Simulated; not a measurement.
**GePH (triplet): correlated methods under varied settings at a displaced geometry (v2)**

Aim: run GePH (triplet) at one geometry under a spread of methods and options, and see what each costs and gives.

Computed with an electronic-structure code, Gaussian basis. Level: the settings change from run to run.

17 further runs of the same task are left out: 4 that didn't finish, 13 set aside as unsound or not needed.

### 1 The system

The geometry is a PBE0/def2-TZVP stationary point (not a proven minimum) with its atoms shifted at random (size 0.100 Å). No spin-orbit coupling is included. The filled d shell of Ge may be among the frozen orbitals whatever the setting's name suggests; the logs give the count.

3 atoms, charge 0, spin multiplicity 3.

Atoms are counted from 1 here; the program's logs count them from 0.

Bond lengths: Ge1–P2 2.315 Å, Ge1–H3 1.577 Å. Angles: P2–Ge1–H3 92.1°.

### 2 MP2 on ROHF/cc-pVDZ

in.yaml reads:

```yaml
crystal:
  periodic: [false, false, false]
  atoms:
    - {symbol: Ge, position_ang: [0.049662, -0.033907, 0.682366]}
    - {symbol: P, position_ang: [-0.115212, 0.029514, -1.625999]}
    - {symbol: H, position_ang: [-0.038592, 1.536654, 0.789975]}
basis:
  gaussian: {orbitals: cc-pVDZ, point_charges: [{charge: -0.50, position_ang: [2.750, 0.636, 0.185]}]}
magnetization: {spin_polarized: false, initial_magnetization: 2}
correlation: {method: mp2, electrons: valence}
scf: {lower_state_search: off}
output: {forces: true}
```

Command:

```
dft run in.yaml --threads 1 --pin off --events-out ev --progress --plain --max-ram 2393MiB
```

Standard output:

```text
Functional definition: HF
  name "HF"
  cite "Fock, Z. Phys. 61, 126 (1930) doi:10.1007/BF01340294"
  parent pbe
  exchange = exact_x
  correlation = 0
these checks for a lower state are left out or cut short: starts, cluster_reference, orbital_swaps, neighbouring_geometries, increment
563 factors; integrals over basis functions are off by at most 1.1e-3 eV
mean field evaluation 1: about -65758.2189 eV, gradient 8.8e0 eV
mean field evaluation 2: about -65758.2218 eV, gradient 8.8e0 eV
mean field evaluation 4: about -65759.3194 eV, gradient 1.9e0 eV
mean field evaluation 8: about -65759.4231 eV, gradient 1.5e-1 eV
mean field -65759.42431080 eV, -2416.6142700832 hartree, gradient 9.8e-6 eV, S^2 2.000000; 0 other end points of the search recorded, 0 dependent functions left out
14 core orbitals not correlated: weight in the atoms' cores, before any rotation towards them, 1.000 or more for the frozen orbitals, at most 0.000 for the correlated occupied ones
reference -65759.42431080 eV, -2416.6142700832 hartree; 11, 9 occupied and 25, 27 virtual orbitals, 563 factors
second order -4.58988142 eV of doubles, -0.08620272 eV of singles
the calculation of the forces begins
Total energy: -65764.10039494 eV, -2416.7861130058 hartree
Atom 0 at     0.049662    -0.033907     0.682366 Å, force     0.568355     0.049217     0.360550 eV/Å
Atom 1 at    -0.115212     0.029514    -1.625999 Å, force    -0.044962    -0.023893    -0.524869 eV/Å
Atom 2 at    -0.038592     1.536654     0.789975 Å, force    -0.053404     0.120896     0.071167 eV/Å
Dipole moment:     0.221160     0.063521     0.197401 e Å
Checks for a lower state left out: starts, cluster_reference, orbital_swaps, neighbouring_geometries, increment
```

Run time: 1.4 s. Hardware: 1 thread of Arm Neoverse V2, shared host.

### 3 CASSCF(8,5)/cc-pVDZ

in.yaml reads:

```yaml
crystal:
  periodic: [false, false, false]
  atoms:
    - {symbol: Ge, position_ang: [0.049662, -0.033907, 0.682366]}
    - {symbol: P, position_ang: [-0.115212, 0.029514, -1.625999]}
    - {symbol: H, position_ang: [-0.038592, 1.536654, 0.789975]}
basis:
  gaussian: {orbitals: cc-pVDZ}
magnetization: {spin_polarized: false, initial_magnetization: 2}
correlation: {active_space: {window: {electrons: 8, orbitals: 5}}}
```

Launched as before.

Standard output:

```text
Functional definition: HF
  name "HF"
  cite "Fock, Z. Phys. 61, 126 (1930) doi:10.1007/BF01340294"
  parent pbe
  exchange = exact_x
  correlation = 0
563 factors; integrals over basis functions are off by at most 1.1e-3 eV
mean field evaluation 1: about -65757.8875 eV, gradient 7.6e0 eV
mean field evaluation 2: about -65757.8906 eV, gradient 7.6e0 eV
mean field evaluation 4: about -65758.8340 eV, gradient 1.9e0 eV
mean field evaluation 8: about -65758.9168 eV, gradient 1.4e-1 eV
mean field evaluation 16: about -65756.1269 eV, gradient 4.3e0 eV
mean field evaluation 32: about -65757.9533 eV, gradient 1.8e-4 eV
mean field evaluation 64: about -65758.4675 eV, gradient 3.8e0 eV
mean field -65758.91777539 eV, -2416.5956552501 hartree, gradient 8.9e-6 eV, S^2 2.000000; 8 other end points of the search recorded, 0 dependent functions left out
reference -65758.91777539 eV, -2416.5956552501 hartree; 25, 23 occupied and 25, 27 virtual orbitals, 563 factors
state -65758.91874456 eV, -2416.5956908667 hartree
Total energy: -65758.91874456 eV, -2416.5956908667 hartree
```

Run time: 6.5 s. Hardware: 1 thread of Arm Neoverse V2, shared host.

From the report: 25 determinants; active occupations 2.00, 2.00, 2.00, 1.00, 1.00.

### 4 NEVPT4(SD)(4,5)/cc-pVDZ

in.yaml, as its differences from that of step 3:

```diff
@@ -7,4 +7,4 @@
 basis:
-  gaussian: {orbitals: cc-pVDZ}
+  gaussian: {orbitals: cc-pVDZ, fitting: {mean_field: def2-universal-jkfit}}
 magnetization: {spin_polarized: false, initial_magnetization: 2}
-correlation: {active_space: {window: {electrons: 8, orbitals: 5}}}
+correlation: {method: fic_nevpt4_sd, electrons: outside_noble_gas, active_space: {window: {electrons: 4, orbitals: 5}}}
```

The command is unchanged.

Standard output:

```text
Functional definition: HF
  name "HF"
  cite "Fock, Z. Phys. 61, 126 (1930) doi:10.1007/BF01340294"
  parent pbe
  exchange = exact_x
  correlation = 0
412 factors; integrals over basis functions are off by at most 4.1e-1 eV
mean field evaluation 1: about -65757.8896 eV, gradient 7.6e0 eV
mean field evaluation 2: about -65758.6056 eV, gradient 4.2e0 eV
mean field evaluation 4: about -65758.9045 eV, gradient 7.5e-1 eV
mean field evaluation 8: about -65758.9163 eV, gradient 1.6e-6 eV
mean field evaluation 16: about -65757.9519 eV, gradient 3.3e-2 eV
mean field evaluation 32: about -65758.0194 eV, gradient 6.1e-1 eV
mean field evaluation 64: about -65758.9163 eV, gradient 1.6e-6 eV
mean field -65758.91629118 eV, -2416.5956007066 hartree, gradient 1.6e-6 eV, S^2 2.000000; 8 other end points of the search recorded, 0 dependent functions left out
reference -65758.91629118 eV, -2416.5956007066 hartree; 25, 23 occupied and 25, 27 virtual orbitals, 412 factors
state -65759.55182022 eV, -2416.6189559678 hartree
state -65759.55182022 eV, -2416.6189559678 hartree; corrected -65764.17852738 eV, -2416.7889843199 hartree
Total energy: -65764.17852738 eV, -2416.7889843199 hartree
```

Run time: 4 s. Hardware: 1 thread of Arm Neoverse V2, shared host.

From the report: 48 determinants; active occupations 1.93, 1.00, 1.00, 0.06, 0.02.

### 5 NEVPT4(SD)(2,5)/cc-pVDZ

in.yaml reads:

```yaml
crystal:
  periodic: [false, false, false]
  atoms:
    - {symbol: Ge, position_ang: [0.049662, -0.033907, 0.682366]}
    - {symbol: P, position_ang: [-0.115212, 0.029514, -1.625999]}
    - {symbol: H, position_ang: [-0.038592, 1.536654, 0.789975]}
basis:
  gaussian: {orbitals: cc-pVDZ}
magnetization: {spin_polarized: false, initial_magnetization: 2}
correlation: {method: fic_nevpt4_sd, electrons: outside_noble_gas, active_space: {window: {electrons: 2, orbitals: 5}, states: [{multiplicity: 3, weights: [1, 0.5, 1, 0.5]}]}}
```

Launched as before.

Standard output (excerpt; [...] marks lines left out):

```text
Functional definition: HF
  name "HF"
  cite "Fock, Z. Phys. 61, 126 (1930) doi:10.1007/BF01340294"
  parent pbe
[...]
977 factors; integrals over basis functions are off by at most 1.9e-7 eV
[...]
mean field -65758.91788695 eV, -2416.5956593498 hartree, gradient 2.5e-6 eV, S^2 2.000000; 8 other end points of the search recorded, 0 dependent functions left out
reference -65758.91788695 eV, -2416.5956593498 hartree; 25, 23 occupied and 25, 27 virtual orbitals, 977 factors
state -65758.45766012 eV, -2416.5787463260 hartree
state -65756.24880974 eV, -2416.4975725716 hartree
state -65754.75084725 eV, -2416.4425234654 hartree
state -65752.90283198 eV, -2416.3746101570 hartree
state -65758.45766012 eV, -2416.5787463260 hartree; corrected -65764.22557212 eV, -2416.7907131822 hartree
state -65756.24880974 eV, -2416.4975725716 hartree; corrected -65762.33905921 eV, -2416.7213851115 hartree
state -65754.75084725 eV, -2416.4425234654 hartree; corrected -65760.79345738 eV, -2416.6645852920 hartree
state -65752.90283198 eV, -2416.3746101570 hartree; corrected -65758.93233663 eV, -2416.5961903659 hartree
Total energy: -65761.88490914 eV, -2416.7046954043 hartree
```

Wall time 8 s (1 thread of Arm Neoverse V2, shared host).

From the report: 12 determinants; active occupations (of the averaged states) 0.67, 0.66, 0.50, 0.17, 0.00.

### 6 CCSD on UHF/cc-pVDZ

in.yaml reads:

```yaml
crystal:
  periodic: [false, false, false]
  atoms:
    - {symbol: Ge, position_ang: [0.049662, -0.033907, 0.682366]}
    - {symbol: P, position_ang: [-0.115212, 0.029514, -1.625999]}
    - {symbol: H, position_ang: [-0.038592, 1.536654, 0.789975]}
basis:
  gaussian: {orbitals: cc-pVDZ}
magnetization: {spin_polarized: true, initial_magnetization: 2}
correlation: {method: ccsd, electrons: valence, diis_vectors: 2}
```

Launched as before.

Standard output (excerpt; [...] marks lines left out):

```text
Functional definition: HF
  name "HF"
  cite "Fock, Z. Phys. 61, 126 (1930) doi:10.1007/BF01340294"
  parent pbe
[...]
563 factors; integrals over basis functions are off by at most 1.1e-3 eV
[...]
mean field -65759.09415669 eV, -2416.6021371433 hartree, gradient 2.0e-6 eV, S^2 2.229143; 24 other end points of the search recorded, 0 dependent functions left out
determinant -65759.09415669 eV, -2416.6021371433 hartree, with singles and doubles -65764.59433272 eV, -2416.8042648842 hartree
determinant -65758.50585189 eV, -2416.5805173407 hartree, with singles and doubles -65764.20187866 eV, -2416.7898424636 hartree
determinant -65758.26384481 eV, -2416.5716237447 hartree, with singles and doubles -65764.05775264 eV, -2416.7845459300 hartree
determinant -65758.19757164 eV, -2416.5691882506 hartree, with singles and doubles -65764.18766480 eV, -2416.7893201141 hartree
[...]
determinant -65758.19757164 eV, -2416.5691882506 hartree, with singles and doubles -65764.15516046 eV, -2416.7881256014 hartree
determinant -65758.17475339 eV, -2416.5683496953 hartree, with singles and doubles -65764.19648897 eV, -2416.7896443961 hartree
determinant -65759.06384092 eV, -2416.6010230593 hartree, with singles and doubles -65764.62398584 eV, -2416.8053546166 hartree
determinant -65759.06384092 eV, -2416.6010230593 hartree, with singles and doubles -65764.62514714 eV, -2416.8053972933 hartree
14 core orbitals not correlated: weight in the atoms' cores, before any rotation towards them, 1.000 or more for the frozen orbitals, at most 0.000 for the correlated occupied ones
reference -65759.06384092 eV, -2416.6010230593 hartree; 11, 9 occupied and 25, 27 virtual orbitals, 563 factors
second order -4.54863571 eV of doubles, -0.00000000 eV of singles
cycle   1  -5.56130882 eV  change   -2.6e-6 eV  update   2.2e-6
Total energy: -65764.62514974 eV, -2416.8053973888 hartree
```

Wall time 25 s (1 thread of Arm Neoverse V2, shared host).

From the report: ⟨S²⟩ of the determinant 2.019 (pure triplet: 2.00); correlation -5.5613 eV; T1 0.019; largest double amplitude 0.05.

### 7 The runs in one table

Where basis and cores are those of an earlier UCCSDT(Q)/cc-pVDZ run (-65764.3556 eV), and the state is the same kind, the miss against it is given.

| level | correlated | functions | energy (eV) | from UCCSDT(Q) (meV) | time |
| --- | --- | --- | --- | --- | --- |
| MP2 on ROHF/cc-pVDZ (beside a point charge) | valence | 50 | -65764.1004 |  | 1.4 s |
| CASSCF(8,5)/cc-pVDZ |  | 50 | -65758.9187 | 5436.9 | 6.5 s |
| NEVPT4(SD)(4,5)/cc-pVDZ | outside noble gas | 50 | -65764.1785 | 177.1 | 4 s |
| NEVPT4(SD)(2,5)/cc-pVDZ (mean of several states) | outside noble gas | 50 | -65761.8849 |  | 8 s |
| CCSD on UHF/cc-pVDZ | valence | 50 | -65764.6251 |  | 25 s |

### 8 Summary of results

```
quantity                                               value
    runs                                                   5
quickest  MP2 on ROHF/cc-pVDZ (beside a point charge), 1.4 s
 slowest                           CCSD on UHF/cc-pVDZ, 25 s
```

In words: Total energies in different bases, with other cores or another treatment of relativity can't be set against each other. CCSD on UHF/cc-pVDZ took 17 times as long as MP2 on ROHF/cc-pVDZ (beside a point charge); the jobs differ in more than the method. Hartree-Fock, CASSCF and CASCI lack dynamic correlation by design.
